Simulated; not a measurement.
## Molecular dynamics of EuClF

input.yaml

```yaml
crystal:
  lattice:
    - [-4.278419, -4.278419, 0.0]
    - [4.278419, -4.278419, 0.0]
    - [0.0, 0.0, 7.311335]
  atoms:
    - { symbol: Eu, position: [0.28185244, 0.27715155, 0.79895056] }
    - { symbol: Eu, position: [0.24392588, 0.75007337, 0.1930441] }
    - { symbol: Cl, position: [0.33265432, 0.2907687, 0.49003432] }
    - { symbol: Cl, position: [0.17122205, 0.73558764, 0.63567284] }
    - { symbol: F, position: [0.45182317, 0.49344238, -0.07090791] }
    - { symbol: F, position: [-0.04858078, 0.49699533, 0.04033223] }
    - { symbol: Eu, position: [0.762935, 0.71227244, 0.81757785] }
    - { symbol: Eu, position: [0.80370263, 0.1993552, 0.20747095] }
    - { symbol: Cl, position: [0.67618487, 0.84075444, 0.36137226] }
    - { symbol: Cl, position: [0.75722567, 0.24272015, 0.58883512] }
    - { symbol: F, position: [-0.02481255, 0.06752529, -0.04267165] }
    - { symbol: F, position: [0.48861853, -0.09972314, -0.01455783] }
basis:
  ecutwfc: 420.0
kpoints:
  mp_grid: { grid: [3, 3, 3] }
hamiltonian:
  xc: pbe
scf:
  occupations: { method: fermi_dirac, width: 0.36 }
  lower_state_search: "off"
md:
  timestep: 2.25
  n_steps: 49
  ensemble: nvt_langevin
  temperature: 3360.0
  initial_velocities: maxwell_boltzmann
  seed: 752660
  friction: 0.02
  temperature_schedule:
    - { n_steps: 37, end_temperature: 300.0 }
    - { n_steps: 12, end_temperature: 300.0 }
```

Run as:

```bash
$ dft run input.yaml --threads 2 --pin off --max-ram 5120MiB --backend cpu --events-out ev --progress --plain --runs-dir out
```

It goes on from the last frame of an earlier run, with new velocities.

Output, in part (step lines):

```
md step     0: t =     0.00 fs  T =  3080.0 K (target 3360.0 K)  F+E_penalty+E_count = -42619.64022064 eV  E_kin = 4.777450 eV  (19 SCF iters)
md step     1: t =     2.25 fs  T =  3047.0 K (target 3318.6 K)  F+E_penalty+E_count = -42619.94554003 eV  E_kin = 4.726320 eV  (16 SCF iters)
md step     2: t =     4.50 fs  T =  3333.9 K (target 3235.9 K)  F+E_penalty+E_count = -42620.27520819 eV  E_kin = 5.171315 eV  (17 SCF iters)
md step     3: t =     6.75 fs  T =  3243.5 K (target 3153.2 K)  F+E_penalty+E_count = -42620.55724143 eV  E_kin = 5.031122 eV  (17 SCF iters)
md step     4: t =     9.00 fs  T =  3549.0 K (target 3070.5 K)  F+E_penalty+E_count = -42620.78000005 eV  E_kin = 5.504939 eV  (20 SCF iters)
md step     5: t =    11.25 fs  T =  3648.7 K (target 2987.8 K)  F+E_penalty+E_count = -42620.94557687 eV  E_kin = 5.659626 eV  (12 SCF iters)
md step     6: t =    13.50 fs  T =  3945.2 K (target 2905.1 K)  F+E_penalty+E_count = -42621.02813996 eV  E_kin = 6.119406 eV  (15 SCF iters)
md step     7: t =    15.75 fs  T =  3639.5 K (target 2822.4 K)  F+E_penalty+E_count = -42621.06150470 eV  E_kin = 5.645340 eV  (15 SCF iters)
md step     8: t =    18.00 fs  T =  3428.1 K (target 2739.7 K)  F+E_penalty+E_count = -42621.14323837 eV  E_kin = 5.317433 eV  (15 SCF iters)
md step     9: t =    20.25 fs  T =  3590.0 K (target 2657.0 K)  F+E_penalty+E_count = -42621.35370062 eV  E_kin = 5.568494 eV  (15 SCF iters)
md step    10: t =    22.50 fs  T =  4484.7 K (target 2574.3 K)  F+E_penalty+E_count = -42621.67954535 eV  E_kin = 6.956252 eV  (20 SCF iters)
md step    11: t =    24.75 fs  T =  4214.6 K (target 2491.6 K)  F+E_penalty+E_count = -42622.02304375 eV  E_kin = 6.537411 eV  (14 SCF iters)
md step    12: t =    27.00 fs  T =  4358.5 K (target 2408.9 K)  F+E_penalty+E_count = -42622.32611523 eV  E_kin = 6.760549 eV  (14 SCF iters)
md step    13: t =    29.25 fs  T =  4739.0 K (target 2326.2 K)  F+E_penalty+E_count = -42622.56390729 eV  E_kin = 7.350785 eV  (16 SCF iters)
md step    14: t =    31.50 fs  T =  5031.6 K (target 2243.5 K)  F+E_penalty+E_count = -42622.70340788 eV  E_kin = 7.804551 eV  (14 SCF iters)
md step    15: t =    33.75 fs  T =  5443.9 K (target 2160.8 K)  F+E_penalty+E_count = -42622.72311581 eV  E_kin = 8.444065 eV  (12 SCF iters)
md step    16: t =    36.00 fs  T =  5344.2 K (target 2078.1 K)  F+E_penalty+E_count = -42622.60697705 eV  E_kin = 8.289469 eV  (15 SCF iters)
md step    17: t =    38.25 fs  T =  5538.6 K (target 1995.4 K)  F+E_penalty+E_count = -42622.34961919 eV  E_kin = 8.591097 eV  (15 SCF iters)
md step    18: t =    40.50 fs  T =  4662.4 K (target 1912.7 K)  F+E_penalty+E_count = -42622.01798251 eV  E_kin = 7.231914 eV  (15 SCF iters)
md step    19: t =    42.75 fs  T =  3912.5 K (target 1830.0 K)  F+E_penalty+E_count = -42621.66131617 eV  E_kin = 6.068761 eV  (13 SCF iters)
md step    20: t =    45.00 fs  T =  3584.5 K (target 1747.3 K)  F+E_penalty+E_count = -42621.33265975 eV  E_kin = 5.559933 eV  (16 SCF iters)
md step    21: t =    47.25 fs  T =  3793.7 K (target 1664.6 K)  F+E_penalty+E_count = -42621.10895771 eV  E_kin = 5.884499 eV  (14 SCF iters)
md step    22: t =    49.50 fs  T =  3560.8 K (target 1581.9 K)  F+E_penalty+E_count = -42621.03045904 eV  E_kin = 5.523196 eV  (14 SCF iters)
md step    23: t =    51.75 fs  T =  3637.9 K (target 1499.2 K)  F+E_penalty+E_count = -42621.09316454 eV  E_kin = 5.642793 eV  (17 SCF iters)
md step    24: t =    54.00 fs  T =  3578.1 K (target 1416.5 K)  F+E_penalty+E_count = -42621.17855016 eV  E_kin = 5.550051 eV  (18 SCF iters)
md step    25: t =    56.25 fs  T =  3321.2 K (target 1333.8 K)  F+E_penalty+E_count = -42621.19132086 eV  E_kin = 5.151521 eV  (16 SCF iters)
md step    26: t =    58.50 fs  T =  3204.4 K (target 1251.1 K)  F+E_penalty+E_count = -42621.11566780 eV  E_kin = 4.970339 eV  (14 SCF iters)
md step    27: t =    60.75 fs  T =  2770.7 K (target 1168.4 K)  F+E_penalty+E_count = -42620.98649445 eV  E_kin = 4.297637 eV  (12 SCF iters)
md step    28: t =    63.00 fs  T =  2254.3 K (target 1085.7 K)  F+E_penalty+E_count = -42620.87835501 eV  E_kin = 3.496650 eV  (14 SCF iters)
md step    29: t =    65.25 fs  T =  2148.6 K (target 1003.0 K)  F+E_penalty+E_count = -42620.82390925 eV  E_kin = 3.332702 eV  (13 SCF iters)
md step    30: t =    67.50 fs  T =  2090.5 K (target 920.3 K)  F+E_penalty+E_count = -42620.80435027 eV  E_kin = 3.242540 eV  (21 SCF iters)
md step    31: t =    69.75 fs  T =  2066.7 K (target 837.6 K)  F+E_penalty+E_count = -42620.83458049 eV  E_kin = 3.205657 eV  (17 SCF iters)
md step    32: t =    72.00 fs  T =  2079.5 K (target 754.9 K)  F+E_penalty+E_count = -42620.91690148 eV  E_kin = 3.225628 eV  (13 SCF iters)
md step    33: t =    74.25 fs  T =  2124.7 K (target 672.2 K)  F+E_penalty+E_count = -42621.03944419 eV  E_kin = 3.295654 eV  (11 SCF iters)
md step    34: t =    76.50 fs  T =  1985.7 K (target 589.5 K)  F+E_penalty+E_count = -42621.16413129 eV  E_kin = 3.080037 eV  (14 SCF iters)
md step    35: t =    78.75 fs  T =  1888.9 K (target 506.8 K)  F+E_penalty+E_count = -42621.26710735 eV  E_kin = 2.929921 eV  (10 SCF iters)
md step    36: t =    81.00 fs  T =  1770.3 K (target 424.1 K)  F+E_penalty+E_count = -42621.34319366 eV  E_kin = 2.745906 eV  (13 SCF iters)
md step    37: t =    83.25 fs  T =  1686.9 K (target 341.4 K)  F+E_penalty+E_count = -42621.40175476 eV  E_kin = 2.616550 eV  (12 SCF iters)
md step    38: t =    85.50 fs  T =  1535.2 K (target 300.0 K)  F+E_penalty+E_count = -42621.44866256 eV  E_kin = 2.381218 eV  (12 SCF iters)
md step    39: t =    87.75 fs  T =  1499.2 K (target 300.0 K)  F+E_penalty+E_count = -42621.47877850 eV  E_kin = 2.325446 eV  (12 SCF iters)
md step    40: t =    90.00 fs  T =  1405.4 K (target 300.0 K)  F+E_penalty+E_count = -42621.49227734 eV  E_kin = 2.179972 eV  (15 SCF iters)
md step    41: t =    92.25 fs  T =  1249.8 K (target 300.0 K)  F+E_penalty+E_count = -42621.50681289 eV  E_kin = 1.938584 eV  (11 SCF iters)
md step    42: t =    94.50 fs  T =  1103.3 K (target 300.0 K)  F+E_penalty+E_count = -42621.53480213 eV  E_kin = 1.711300 eV  (14 SCF iters)
md step    43: t =    96.75 fs  T =  1101.0 K (target 300.0 K)  F+E_penalty+E_count = -42621.57273727 eV  E_kin = 1.707771 eV  (11 SCF iters)
md step    44: t =    99.00 fs  T =  1112.4 K (target 300.0 K)  F+E_penalty+E_count = -42621.62482689 eV  E_kin = 1.725408 eV  (11 SCF iters)
md step    45: t =   101.25 fs  T =  1046.8 K (target 300.0 K)  F+E_penalty+E_count = -42621.68594077 eV  E_kin = 1.623771 eV  (11 SCF iters)
md step    46: t =   103.50 fs  T =   997.1 K (target 300.0 K)  F+E_penalty+E_count = -42621.75360188 eV  E_kin = 1.546552 eV  (14 SCF iters)
md step    47: t =   105.75 fs  T =   939.1 K (target 300.0 K)  F+E_penalty+E_count = -42621.82495402 eV  E_kin = 1.456655 eV  (13 SCF iters)
md step    48: t =   108.00 fs  T =   951.8 K (target 300.0 K)  F+E_penalty+E_count = -42621.89323121 eV  E_kin = 1.476323 eV  (9 SCF iters)
md step    49: t =   110.25 fs  T =   895.3 K (target 300.0 K)  F+E_penalty+E_count = -42621.95505350 eV  E_kin = 1.388794 eV  (16 SCF iters)
```

The run went to its last step. The schedule's set-point averaged 558 K over the second half and the system 1729 K, so it lags behind the ramp. A run of 0.11 ps of so small a system gives no equilibrium averages. Spin polarisation was left off. Limits of this set-up: coarse k mesh, magnetic elements without spin.

Mean squared displacements from the first frame to the last, about the centre of mass: Eu 0.14 Å², Cl 1.38 Å², F 0.78 Å².

Last frame:

```xyz
12
Lattice="-4.2784 -4.2784 0.0000 4.2784 -4.2784 0.0000 0.0000 0.0000 7.3113" Properties=species:S:1:pos:R:3
Eu 0.068 -1.806 6.061
Eu 2.226 -4.229 1.483
Cl 0.629 -2.353 2.110
Cl 2.336 -4.763 4.282
F -0.214 -4.634 0.045
F 2.296 -2.161 -0.078
Eu -0.145 -6.065 5.686
Eu -2.702 -4.311 1.091
Cl -0.052 -6.564 2.253
Cl -2.211 -3.944 5.278
F -0.144 0.109 -0.246
F -1.602 -1.901 0.478
```

Run time: 25 min on 2 threads of Arm Neoverse V2, on a shared host, peak memory 1.1 GiB.
